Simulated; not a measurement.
# MnS (F-43m): energies of magnetic orders, part 3 of 3

Aim: at the geometry relaxed with parallel moments, start MnS (F-43m) in several magnetic orders and compare their energies.

DFT PBE+U (U_eff = 3.9 eV on Mn 3d), scalar-relativistic, plane waves, PAW. Earlier steps stand in the parts before.

## Step 7: Relaxing the chosen order

File input.yaml:

```yaml
crystal:
  lattice:
    - [0.0, 2.8731258386, -2.8731258386]
    - [0.0, 2.8731258386, 2.8731258386]
    - [5.7462516772, 0.0, 0.0]
  atoms:
    - { symbol: Mn, position: [0.0, 0.0, 0.0], spin: 4.8 }
    - { symbol: S, position: [0.0, 0.5, 0.25] }
    - { symbol: Mn, position: [0.5, 0.5, 0.5], spin: -4.8 }
    - { symbol: S, position: [0.5, 1.0, 0.75] }
basis:
  ecutwfc: 420
  ecutrho_ratio: 4
kpoints:
  mp_grid: { grid: [6, 6, 4] }
hamiltonian:
  xc: pbe
  hubbard: { sites: [{ species: Mn, l: d, u_eff: 3.9 }] }
scf:
  occupations: { method: gaussian, width: 0.05 }
  lower_state_search: "off"
output:
  forces: true
  stress: true
  eigenvalues: true
  populations: true
magnetization:
  spin_polarized: true
relax:
  f_tol: 0.01
  max_steps: 30
  cell: { stress_tol: 0.05 }
checkpoint:
  read: start.run
  write: ck
  compress: false
  write_wavefunctions: false
  write_every: 100000
```

start.run is the folder with the converged state of an earlier run on this cell.

The run is started by

```bash
$ dft run input.yaml --threads 4 --pin off --max-ram 10240MiB --backend cpu --events-out ev --progress --plain --runs-dir out
```

The log of the run:

```text
Warning: checkpoint.read: spin seed differs: saved db46e06461ac…, current 40d27b7929e7…; the loaded state replaces the seed-built initial guess (but the starting_ns of a DFT+U solve that opens without the state's occupation matrices), so the run may converge into the producing seed's basin, or, where the symmetry group that follows from this deck's starting moments and starting_ns does not hold the saved magnetisation, lose that magnetisation at its first build. Where atoms have moved since the state was saved, this difference can also decide whether moments are moved with them. A self-consistent run of this deck without the state starts from its starting moments and, under a DFT+U term, its starting_ns
Warning: RAYON_NUM_THREADS=4 ignored (pool sized by the plan → 4); use --threads N
Mn: projections on atomic orbitals take those of the free atom [Ne] 3s2 3p6 3d5 4s2, of charge +0.00 (hamiltonian.pseudopotentials.projection_atoms); the dataset's partial waves leave at most 9.0e-7 of an orbital's norm unspanned inside its sphere
S: projections on atomic orbitals take those of the free atom [Ne] 3s2 3p4, of charge +0.00 (hamiltonian.pseudopotentials.projection_atoms); the dataset's partial waves leave at most 1.6e-7 of an orbital's norm unspanned inside its sphere
Engine: dft, aarch64-unknown-linux-gnu
Pseudopotentials: kind: paw
Pseudopotential: Mn, paw, valence charge 15, recommended cutoff 420 eV (normal), Mn.paw
Pseudopotential: S, paw, valence charge 6, recommended cutoff 420 eV (normal), S.paw
Functional definition: PBE
  parameter kappa = 0.804
  parameter beta = 0.06672455060314922
  exchange = pbe_x(kappa = kappa, mu = beta*pi^2/3)
  correlation = pbe_c(beta = beta)
Crystal: 4 atoms, lattice volume = 94.869 Å³
Basis set: ecut = 420 eV, 1875 PW (Γ), exchange–correlation on 60×60×80 points (8 copies of the dense FFT grid, shifted against one another)
Bands: 31, of which v1, the nominal top of the filled ones, is band 21 counted from 1 (20 counted from 0)
Symmetry: 8 space group operations
Space group: P-4m2 (ITA 115), of the structure as read, at distance tolerance 4.6e-5 Å
Magnetic group: BNS 115.290 (UNI 950), of the structure as read, at distance tolerance 4.6e-5 Å
k-points: 30 of 144 (time reversal used)
Non-local potential: Mn, projectors of the file, l = 0: 3, l = 1: 2, l = 2: 3, l = 3: 1
Non-local potential: S, projectors of the file, l = 0: 2, l = 1: 2, l = 2: 2
PAW form: soft (Blöchl's): semilocal exchange-correlation on the pseudo side does not see the compensation charge
PAW one-centre angular grid: Mn, 590 points (default); XC on 64 Gauss nodes
PAW one-centre angular grid: S, 110 points (default); XC on 64 Gauss nodes
Initial density: read from a saved state, or passed on in memory by an earlier SCF of this step, an earlier step, the calling program or the single point that the run made first
Starting moments: Σ|m| = 9.6 μB on 2 of 4 sites; this step starts from the density that it was given
Initial wavefunctions: pseudopotential atomic-orbital guess
Functional: x = pbe(κ = 0.804, μ = 0.2195149727645171), c = pbe(β = 0.06672455060314922)
the translation (0.5, 0.5, 0.5) carries every atom to within crystal.symmetry.tolerance of an atom of its element with the starting moment reversed, but both spin channels are solved: the run starts from a saved state that isn't shown to keep it, or this solve from the single point that its walk made first
iter 1 solved again at ethr=2.05e-7 eV; its pass at ethr=3.10e-3 eV (dr2=8.62e-5 eV) is discarded
SCF iter   1: F=—  HF=-9602.592273 eV  |F-HF|=—  |Δ(HF+E_count)|=         —  Δρ=4.01e-6 (↑4.01e-6 ↓3.98e-6)  dr2=6.35e-8  dr2_m=2.28e-9  M=0.000 μB ∫|m|=9.743 μB  β_m=0.30  ethr=2.05e-7  ⟨swp⟩=3.0  Hψ=12062  notcnv=0
preconditioner: auto → Resta (q_TF=auto, 2.382 Å⁻¹)  ε∞=5.2  [insulator: Δε(μ)=2.568 eV  Ē_g=9.494 eV  σ=0.050 eV  W_gap=1.00  n_scr=20 (ndim 8)  ℏωp=19.4 eV  f_vac=0.059  D(μ)=0.00/eV (n_scr^D=0)  ε∞_Penn≈5.2]
spin=Collinear: Resta preconditioning applied to the charge; magnetization (m = ρ↑ − ρ↓) channel mixes plain (no charge-response kernel on spin).
SCF iter   2: F=-9602.592273 eV  HF=-9602.592273 eV  |F-HF|=3.84e-8  |Δ(HF+E_count)|=   1.84e-8  Δρ=2.27e-6 (↑2.27e-6 ↓2.27e-6)  dr2=2.83e-8  dr2_m=4.03e-10  M=0.000 μB ∫|m|=9.743 μB  ethr=1.51e-10  ⟨swp⟩=6.2  Hψ=8288  notcnv=0
SCF 1 converged in 2 iterations: F = -9602.592273 eV  dr2 = 2.83e-8
relax step   1: F+E_penalty+E_count = -9602.59227266 eV  Δ(F+E_penalty+E_count) = +0.000e0 eV  max|allowed force component| = 5.608e-8 eV/Å  Δτ_max = 0.0000 Å  P = -1.396 GPa  Ω = 94.869 Å³  (2 SCF iters, dr2 threshold 1.00e-7 eV, accepted)
[... 15 lines left out ...]
relax step   2: F+E_penalty+E_count = -9602.60378170 eV  Δ(F+E_penalty+E_count) = -1.151e-2 eV  max|allowed force component| = 1.326e-6 eV/Å  Δτ_max = 0.0000 Å  P = -0.366 GPa  Ω = 92.976 Å³  energy of the carried Pulay correction = +3.851e-4 eV  (6 SCF iters, dr2 threshold 4.00e-7 eV, accepted)
[... 12 lines left out ...]
relax step   3: F+E_penalty+E_count = -9602.60499924 eV  Δ(F+E_penalty+E_count) = -1.218e-3 eV  max|allowed force component| = 1.571e-6 eV/Å  Δτ_max = 0.0000 Å  P = +0.034 GPa  Ω = 92.281 Å³  energy of the carried Pulay correction = +5.288e-4 eV  (5 SCF iters, dr2 threshold 4.00e-7 eV, accepted)
[... 12 lines left out ...]
relax step   4: F+E_penalty+E_count = -9602.60507213 eV  Δ(F+E_penalty+E_count) = -7.289e-5 eV  max|allowed force component| = 1.596e-6 eV/Å  Δτ_max = 0.0000 Å  P = -0.007 GPa  Ω = 92.339 Å³  energy of the carried Pulay correction = +5.172e-4 eV  (5 SCF iters, dr2 threshold 1.07e-8 eV, accepted)
[... 11 lines left out ...]
relax step   5: F+E_penalty+E_count = -9602.60455470 eV  Δ(F+E_penalty+E_count) = +5.174e-4 eV  max|allowed force component| = 1.487e-6 eV/Å  Δτ_max = 0.0000 Å  P = -0.005 GPa  Ω = 92.339 Å³  stress off target by 7.00e-3 GPa  SCF on the basis re-selected at this cell (its energy is not comparable with the rows above)  (5 SCF iters)
basis re-selected at this cell: Δ(F+E_penalty+E_count) = +5.174e-4 eV, ΔP = +0.002 GPa vs the last step (what re-selecting the basis moved, of the pressure what is left beyond the Pulay correction that the steps carried, after the strain that the cell walked since its last selection, with what the two solves' SCF thresholds leave and, on support functions, any second-order correction that the steps lacked; it is no measure of the basis error at this ecutwfc). This SCF's stress stands 7.00e-3 GPa from its target on what of the cell is left free (relax.cell.stress_tol is 5.00e-2 GPa) and its largest allowed force component is 1.49e-6 eV/Å (relax.f_tol is 1.00e-2 eV/Å): within both
SCF converged after 5 iterations
Magnetization: 0.0000 μB (21.0000 up, 21.0000 down)
Absolute magnetization: 9.7065 μB (∫|ρ↑−ρ↓|, with the PAW one-centre terms)
Spin contamination: 4.9498 ħ² per cell (⟨S²⟩ above its minimum at these occupations)
Per-site moments (μB) at R_I (Å): [(4.334476810331849, 1.0172369768136011), (-1.556972314653745e-8, 1.0172369034631366), (-4.33447658925438, 1.0172369034631363), (-1.5569723572458996e-8, 1.0172369034631363)]
Free energy (F): -9602.604555 eV
Harris-Foulkes:  -9602.604555 eV  (|F-HF|=7.46e-11)
Internal energy: -9602.604555 eV  (E = F + TS)
E sigma→0 (E₀):  -9602.604555 eV
Fermi energy:    6.787600 eV
--- Per-component energies (eV) ---
  E_band       = -759.696698
  E_kinetic    = 806.708623
  E_local      = -5677.066511  (includes V_loc(G=0)·N_el)
  E_nonlocal   = 560.560952
  E_hartree    = 2324.701367
  E_xc         = -414.883470
  E_vxc        = -456.694499  (∫ρ·V_xc dr)
  E_hubbard    = 1.178984  (on-site DFT+U / exact-exchange correction)
  E_vhub       = -18.150844  (the Hubbard potential's part of the band-sum identity)
  E_paw        = -3812.861882  (= ΣΔE_a)
  E_vpaw       = -624.457216  (= ΣTr[D̂ρ^β])
  E_aug_tail   = -0.000016  (compensation charges beyond the density's cutoff)
  E_ewald      = -3390.942602
  E_smearing   = -0.000000  (= −TS)
  E_closure    = -0.000000  (closes the sum)
  Σ components = -9602.604555   (vs F -9602.604555, Δ=0.00e0)
--- Forces (eV/Å), atoms counted from 1 ---
  atom   1  Mn    -0.00000000    -0.00000000     0.00000000
  atom   2  S     -0.00000149     0.00000000    -0.00000000
  atom   3  Mn    -0.00000000    -0.00000000    -0.00000000
  atom   4  S      0.00000149     0.00000000    -0.00000000
  max |Σ_I F_I| component: 1.60e-17 eV/Å
--- Stress (GPa, compression-positive) ---
       -0.007000      -0.000000       0.000000
       -0.000000      -0.004642       0.000000
        0.000000       0.000000      -0.004642
  P = ⅓ Tr σ = -0.0054 GPa (-0.054 kbar)
--- Band table (eV; the first three rows and the last of 60) ---
  k-point 0 ↑: bands = ["-75.4753", "-70.5831", "-44.2219", "-44.2067", "-44.2067", "-39.4142", "-39.4110", "-39.4110", "-6.5045", "-5.7233", "0.8553", "0.9247", "0.9247", "1.1180", "1.5957", "2.7027", "3.7090", "3.7090", "5.1923", "5.4551", "5.4551", "8.1195", "9.0203", "9.1848", "9.5944", "10.3855", "10.3855", "11.2068", "11.9845", "13.0736", "13.0736"]
[... 3 lines left out ...]
Occupation matrices written to <dir>
--- Relaxed structure (4 steps of the walk, 4 accepted, 1 SCFs on fresh bases) ---
  F+E_penalty+E_count = -9602.60455470 eV   max|allowed force component| = 1.487e-6 eV/Å   (the final SCF, on the basis selected at the relaxed cell)
  cell:  # Å, volume = 92.3390 Å³
    - [2.3961881815868868e-33, 2.8629414972255542, -2.8629414972255542]
    - [1.4862433025032588e-33, 2.8629414972255542, 2.8629414972255542]
    - [5.632877422001657, 3.8824314840901455e-33, -9.099448790836278e-34]
  atoms:
    - { symbol: Mn, position: [-1.4872850352393122e-34, 1.6862879624896427e-34, -3.5987834288355226e-26] }
    - { symbol: S, position: [0.0, 0.49999999999999994, 0.2500000276405373] }
    - { symbol: Mn, position: [0.49999999999999994, 0.49999999999999994, 0.49999999999999994] }
    - { symbol: S, position: [0.4999999999999999, 0.9999999999999999, 0.7499999723594625] }
--- Löwdin populations: 4 sites ---
  site symbol       q [e]    m [muB]
     0     Mn     13.8554     4.7177
     1      S      6.9992    -0.0000
     2     Mn     13.8554    -4.7177
     3      S      6.9992    -0.0000
  spilling = 0.006923 (of n_electrons = 42.000000)
```

It took 20 s on 4 threads of Arm Neoverse V2, shared host; peak memory 0.48 GiB.

The steps of the relaxation:

```
step  energy from step 1 (meV/atom)  largest force component (eV/Å)  pressure (GPa)  volume (Å³/atom)
   1                            0.0                           0.000           -1.40            23.717
   2                           -2.9                           0.000           -0.37            23.244
   3                           -3.2                           0.000            0.03            23.070
   4                           -3.2                           0.000           -0.01            23.085
   5                           -3.1                           0.000           -0.01            23.085
```

Step 1 is the start. Step 5 repeats the geometry before it on a plane-wave basis chosen anew for the final cell, which shifts the energy by +0.1 meV/atom.

Read off: volume 23.085 Å³/atom, pressure -0.01 GPa, gap on the mesh 2.66 eV, moments in the atoms' spheres Mn 4.33, -4.33 μB.

## Step 8: What came out

This closing draws on all 3 parts.

```
                  quantity                                                                value
              orders tried                                                                    3
                    lowest                      antiferromagnetic, propagation vector (1, 0, 0)
      largest moment there                                                              4.37 μB
             next above it  antiferromagnetic, propagation vector (1/2, 1/2, 1/2), 7.9 meV/atom
volume in the chosen order                                           23.08 Å³/atom at -0.01 GPa
```

What this shows: Of the orders that kept their pattern, the lowest is: antiferromagnetic, propagation vector (1, 0, 0). The next lies 7.9 meV/atom higher. Under stress at this geometry, and so lower once relaxed: antiferromagnetic, propagation vector (1, 0, 0) (-1.4 GPa); antiferromagnetic, propagation vector (1/2, 1/2, 1/2) (-1.1 GPa). Only these orders were tried, at zero temperature; the one found in experiment may not be among them. With a Hubbard U or exact exchange the result depends on the state in which the open shell ends, and a lower one can't be excluded.
